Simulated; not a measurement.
# BClH4SSi: a spread of methods and bases, part 2 of 2

Gaussian basis; the settings change from run to run.

### Step 7. wB97X/aug-pcseg-2

This run has a grid of angular degree 23, high accuracy.

Input file in.yaml:

```yaml
crystal:
  periodic: [false, false, false]
  atoms:
    - {symbol: S, position_ang: [-1.460757, 1.470682, 0.002130]}
    - {symbol: Si, position_ang: [0.494356, 0.643669, 0.358373]}
    - {symbol: B, position_ang: [0.187747, -1.326284, 0.121536]}
    - {symbol: Cl, position_ang: [0.243380, -2.004320, -1.483032]}
    - {symbol: H, position_ang: [-1.556511, 0.970120, -1.241846]}
    - {symbol: H, position_ang: [0.809579, 1.041122, 1.753907]}
    - {symbol: H, position_ang: [1.509095, 1.213969, -0.567233]}
    - {symbol: H, position_ang: [-0.134690, -2.065958, 1.000263]}
basis:
  gaussian: {orbitals: aug-pcseg-2, final_grid: {core_spheres: 8, valence_spheres: 7, degree: 23}}
hamiltonian: {xc: {name: wB97X}}
accuracy: high
output: {forces: true}
```

On the command line:

```console
> dft run in.yaml --threads 2 --pin off --events-out ev --progress --plain --max-ram 4352MiB
```

The program printed, cut to the lines that bear on the results:

```text
Functional definition: wB97X
  name "wB97X"
  cite "Chai & Head-Gordon, J. Chem. Phys. 128, 084106 (2008) doi:10.1063/1.2834918"
  cite "Becke, J. Chem. Phys. 107, 8554 (1997) doi:10.1063/1.475007"
[...]
  # The coefficients of nought are those of the uniform gas.
[...]
      + exact_x_lr(omega)
[...]
      + integral(e_c_pw_opposite_spin*poly(b97_u_opposite, 1, cos1, cos2, cos3, cos4))
4422 factors; integrals over basis functions are off by at most 3.8e-9 eV
865 factors; integrals over basis functions are off by at most 1.6e-9 eV
[...]
mean field -31979.76185143 eV, -1175.2345713790 hartree, gradient 6.6e-8 eV, S^2 0.000000; 0 other end points of the search recorded, 0 dependent functions left out
[...]
reference -31979.76184402 eV, -1175.2345711066 hartree; 28, 28 occupied and 260, 260 virtual orbitals, 4422 factors
Total energy: -31979.76184402 eV, -1175.2345711066 hartree
Atom 0 at    -1.460757     1.470682     0.002130 Å, force     0.072833    -0.059016    -0.137977 eV/Å
Atom 1 at     0.494356     0.643669     0.358373 Å, force    -0.017804     0.177958     0.061323 eV/Å
Atom 2 at     0.187747    -1.326284     0.121536 Å, force     0.000941    -0.099457     0.108307 eV/Å
Atom 3 at     0.243380    -2.004320    -1.483032 Å, force     0.006236    -0.029836    -0.072367 eV/Å
Atom 4 at    -1.556511     0.970120    -1.241846 Å, force    -0.015104     0.065037     0.114975 eV/Å
Atom 5 at     0.809579     1.041122     1.753907 Å, force     0.002296    -0.040464    -0.087198 eV/Å
Atom 6 at     1.509095     1.213969    -0.567233 Å, force    -0.074527    -0.054094     0.055690 eV/Å
Atom 7 at    -0.134690    -2.065958     1.000263 Å, force     0.025129     0.039872    -0.042753 eV/Å
Dipole moment:     0.168962    -0.104325     0.006722 e Å
```

It took 36 s on 2 threads of AMD EPYC 9R14, shared host; peak memory 3 GiB.

Largest force 0.189 eV/Å, dipole 0.95 D.

### Step 8. B2PLYP/def2-TZVPP

Edit in.yaml of step 7 so:

```diff
@@ -12,5 +12,4 @@
 basis:
-  gaussian: {orbitals: aug-pcseg-2, final_grid: {core_spheres: 8, valence_spheres: 7, degree: 23}}
-hamiltonian: {xc: {name: wB97X}}
-accuracy: high
+  gaussian: {orbitals: def2-TZVPP}
+hamiltonian: {xc: {name: B2PLYP}}
 output: {forces: true}
```

Launched as before.

The program printed, cut to the lines that bear on the results:

```text
Functional definition: B2PLYP
  name "B2PLYP"
  cite "Grimme, J. Chem. Phys. 124, 034108 (2006) doi:10.1063/1.2148954"
  cite "Becke, Phys. Rev. A 38, 3098 (1988) doi:10.1103/PhysRevA.38.3098"
  cite "Lee, Yang & Parr, Phys. Rev. B 37, 785 (1988) doi:10.1103/PhysRevB.37.785"
[...]
1230 factors; integrals over basis functions are off by at most 1.0e-3 eV
[...]
mean field -31963.12872181 eV, -1174.6233151396 hartree, gradient 8.3e-6 eV, S^2 0.000000; 0 other end points of the search recorded, 0 dependent functions left out
16 core orbitals not correlated: weight in the atoms' cores, before any rotation towards them, 1.000 or more for the frozen orbitals, at most 0.000 for the correlated occupied ones
reference -31963.12889591 eV, -1174.6233215376 hartree; 12, 12 occupied and 185, 185 virtual orbitals, 1230 factors
second order -19.68538773 eV of doubles, -0.00000000 eV of singles
[...]
Total energy: -31968.44395059 eV, -1174.8186461948 hartree
Atom 0 at    -1.460757     1.470682     0.002130 Å, force    -0.113900     0.036712    -0.129838 eV/Å
Atom 1 at     0.494356     0.643669     0.358373 Å, force     0.202035     0.079854     0.086053 eV/Å
Atom 2 at     0.187747    -1.326284     0.121536 Å, force    -0.013053    -0.078362     0.248172 eV/Å
Atom 3 at     0.243380    -2.004320    -1.483032 Å, force     0.007200    -0.085274    -0.145201 eV/Å
Atom 4 at    -1.556511     0.970120    -1.241846 Å, force    -0.008575     0.050292     0.103038 eV/Å
Atom 5 at     0.809579     1.041122     1.753907 Å, force    -0.018616    -0.039387    -0.141949 eV/Å
Atom 6 at     1.509095     1.213969    -0.567233 Å, force    -0.099733    -0.067486     0.102343 eV/Å
Atom 7 at    -0.134690    -2.065958     1.000263 Å, force     0.044642     0.103651    -0.122618 eV/Å
Dipole moment:     0.143682    -0.093070    -0.018471 e Å
```

Wall time 12 s (2 threads of AMD EPYC 9R14, shared host); peak memory 0.67 GiB.

Largest force 0.261 eV/Å, dipole 0.83 D.

### Step 9. RPA/def2-mTZVPP

Options: atoms shaken by 0.15 Å, the search for lower states set to full.

Input file in.yaml:

```yaml
crystal:
  periodic: [false, false, false]
  atoms:
    - {symbol: S, position_ang: [-1.397138, 1.464050, 0.046257]}
    - {symbol: Si, position_ang: [0.501276, 0.195989, 0.100662]}
    - {symbol: B, position_ang: [0.440037, -1.427456, -0.076660]}
    - {symbol: Cl, position_ang: [0.108920, -2.122595, -1.561513]}
    - {symbol: H, position_ang: [-1.508983, 1.409724, -1.294886]}
    - {symbol: H, position_ang: [0.985064, 1.305692, 1.767068]}
    - {symbol: H, position_ang: [1.653809, 1.275312, -0.902736]}
    - {symbol: H, position_ang: [-0.047511, -2.073193, 0.834611]}
basis:
  gaussian: {orbitals: def2-mTZVPP}
hamiltonian: {xc: {name: r2SCAN}}
correlation: {method: rpa}
scf: {lower_state_search: full}
```

Launched as before.

The program printed, cut to the lines that bear on the results:

```text
Functional definition: r2SCAN
  name "r2SCAN"
  cite "Furness, Kaplan, Ning, Perdew & Sun, J. Phys. Chem. Lett. 11, 8208 (2020) doi:10.1021/acs.jpclett.0c02405"
  cite "Furness, Kaplan, Ning, Perdew & Sun, J. Phys. Chem. Lett. 11, 9248 (2020) doi:10.1021/acs.jpclett.0c03077"
  parent r2scan
[...]
1096 factors; integrals over basis functions are off by at most 1.3e-3 eV
[...]
mean field -31971.60532634 eV, -1174.9348246105 hartree, gradient 5.9e-6 eV, S^2 0.000000; 0 other end points of the search recorded, 0 dependent functions left out
16 core orbitals not correlated: weight in the atoms' cores, before any rotation towards them, 1.000 or more for the frozen orbitals, at most 0.000 for the correlated occupied ones
reference -31913.86024755 eV, -1172.8127321061 hartree; 12, 12 occupied and 92, 92 virtual orbitals, 1096 factors
Total energy: -31937.16639667 eV, -1173.6692172889 hartree
```

Wall time 4.2 s (2 threads of AMD EPYC 9R14, shared host).

### Step 10. wB97M-V/6-31G

Options: density fitting with def2-universal-jkfit, a point charge of 0.50 e beside it.

Input file in.yaml:

```yaml
crystal:
  periodic: [false, false, false]
  atoms:
    - {symbol: S, position_ang: [-1.460757, 1.470682, 0.002130]}
    - {symbol: Si, position_ang: [0.494356, 0.643669, 0.358373]}
    - {symbol: B, position_ang: [0.187747, -1.326284, 0.121536]}
    - {symbol: Cl, position_ang: [0.243380, -2.004320, -1.483032]}
    - {symbol: H, position_ang: [-1.556511, 0.970120, -1.241846]}
    - {symbol: H, position_ang: [0.809579, 1.041122, 1.753907]}
    - {symbol: H, position_ang: [1.509095, 1.213969, -0.567233]}
    - {symbol: H, position_ang: [-0.134690, -2.065958, 1.000263]}
basis:
  gaussian: {orbitals: 6-31G, fitting: {mean_field: def2-universal-jkfit}, point_charges: [{charge: 0.50, position_ang: [4.936, -0.823, 0.814]}]}
hamiltonian: {xc: {name: wB97M-V}}
output: {forces: true}
```

The command is unchanged.

The program printed, cut to the lines that bear on the results:

```text
Functional definition: wB97M-V
  name "wB97M-V"
  cite "Mardirossian & Head-Gordon, J. Chem. Phys. 144, 214110 (2016) doi:10.1063/1.4952647"
  cite "Becke, J. Chem. Phys. 107, 8554 (1997) doi:10.1063/1.475007"
  cite "Vydrov & Van Voorhis, J. Chem. Phys. 133, 244103 (2010) doi:10.1063/1.3521275"
  # Of w^i u^j: cxij and so on, Table III.
[...]
  gx(w, u) = 1 - cx + cx01*u + cx10*w
  gss(w, u) = css00 + css04*u^4 + css10*w + css20*w^2 + css43*w^4*u^3
  gos(w, u) = cos00 + cos10*w + (cos20 + cos21*u)*w^2 + (cos60 + cos61*u)*w^6
[...]
      + integral(e_c_pw_mod_opposite_spin*gos(b97_w_opposite, b97_u_opposite)) + vv10(b, c)
531 factors; integrals over basis functions are off by at most 7.5e-2 eV
531 factors; integrals over basis functions are off by at most 3.3e-7 eV
[...]
mean field -31971.79036062 eV, -1174.9416244947 hartree, gradient 6.4e-5 eV, S^2 0.000000; 0 other end points of the search recorded, 0 dependent functions left out
[...]
reference -31971.79040137 eV, -1174.9416259924 hartree; 28, 28 occupied and 28, 28 virtual orbitals, 531 factors
Total energy: -31971.79040137 eV, -1174.9416259924 hartree
Atom 0 at    -1.460757     1.470682     0.002130 Å, force    -1.106019     0.766006     0.314787 eV/Å
Atom 1 at     0.494356     0.643669     0.358373 Å, force     0.995552    -0.489358     0.510274 eV/Å
Atom 2 at     0.187747    -1.326284     0.121536 Å, force    -0.073729     0.227344     1.203161 eV/Å
Atom 3 at     0.243380    -2.004320    -1.483032 Å, force     0.067452    -0.514897    -1.163104 eV/Å
Atom 4 at    -1.556511     0.970120    -1.241846 Å, force    -0.303411    -0.165183    -0.768939 eV/Å
Atom 5 at     0.809579     1.041122     1.753907 Å, force     0.117105    -0.011686     0.135727 eV/Å
Atom 6 at     1.509095     1.213969    -0.567233 Å, force     0.188893     0.033178    -0.140288 eV/Å
Atom 7 at    -0.134690    -2.065958     1.000263 Å, force     0.077331     0.152585    -0.088692 eV/Å
Dipole moment:     0.172617    -0.156419    -0.010888 e Å
```

It took 2.7 s on 2 threads of AMD EPYC 9R14, shared host.

Largest force 1.382 eV/Å, dipole 1.12 D.

### Step 11. The runs in one table

```csv
level,charge,multiplicity,geometry,functions,energy (eV),time
wPBEh/aug-cc-pVTZ,0,1,"scaled, point charge",288,-31968.899,30 s
LC-wPBE/def2-mTZVPP,0,1,relaxed,120,-31969.397,1.6 s
BLYP/cc-pVDZ,0,1,relaxed,88,-31977.191,3.8 s
MP2/STO-3G,0,1,shaken,36,-31567.748,0.55 s
B3LYP/def2-TZVP,0,1,relaxed,166,-31981.487,9 s
wB97X/aug-pcseg-2,0,1,relaxed,288,-31979.762,36 s
B2PLYP/def2-TZVPP,0,1,relaxed,213,-31968.444,12 s
RPA/def2-mTZVPP,0,1,shaken,120,-31937.166,4.2 s
wB97M-V/6-31G,0,1,"relaxed, point charge",56,-31971.790,2.7 s
```

### Step 12. What came out

What follows sums up all 2 parts.

| quantity | value |
| --- | --- |
| runs | 9 |
| quickest | MP2/STO-3G, 0.55 s |
| slowest | wB97X/aug-pcseg-2, 36 s |
| spread of total energies, same state and geometry | 13.0 eV |
| dipole, same state and geometry | 0.72 to 0.95 D |

What this shows: wB97X/aug-pcseg-2 took 65 times as long as MP2/STO-3G. The jobs differ in tasks and options as well as level. The totals spread over 13 eV; they can't be compared across methods or bases. At the PBE0-D4/def2-TZVP geometry and in the same state, runs without warnings or point charges leave forces up to 1.08 eV/Å (BLYP/cc-pVDZ), against 8.7 eV/Å where the atoms were moved. At that geometry and state the dipole changes by 32 % between the lowest and highest value.
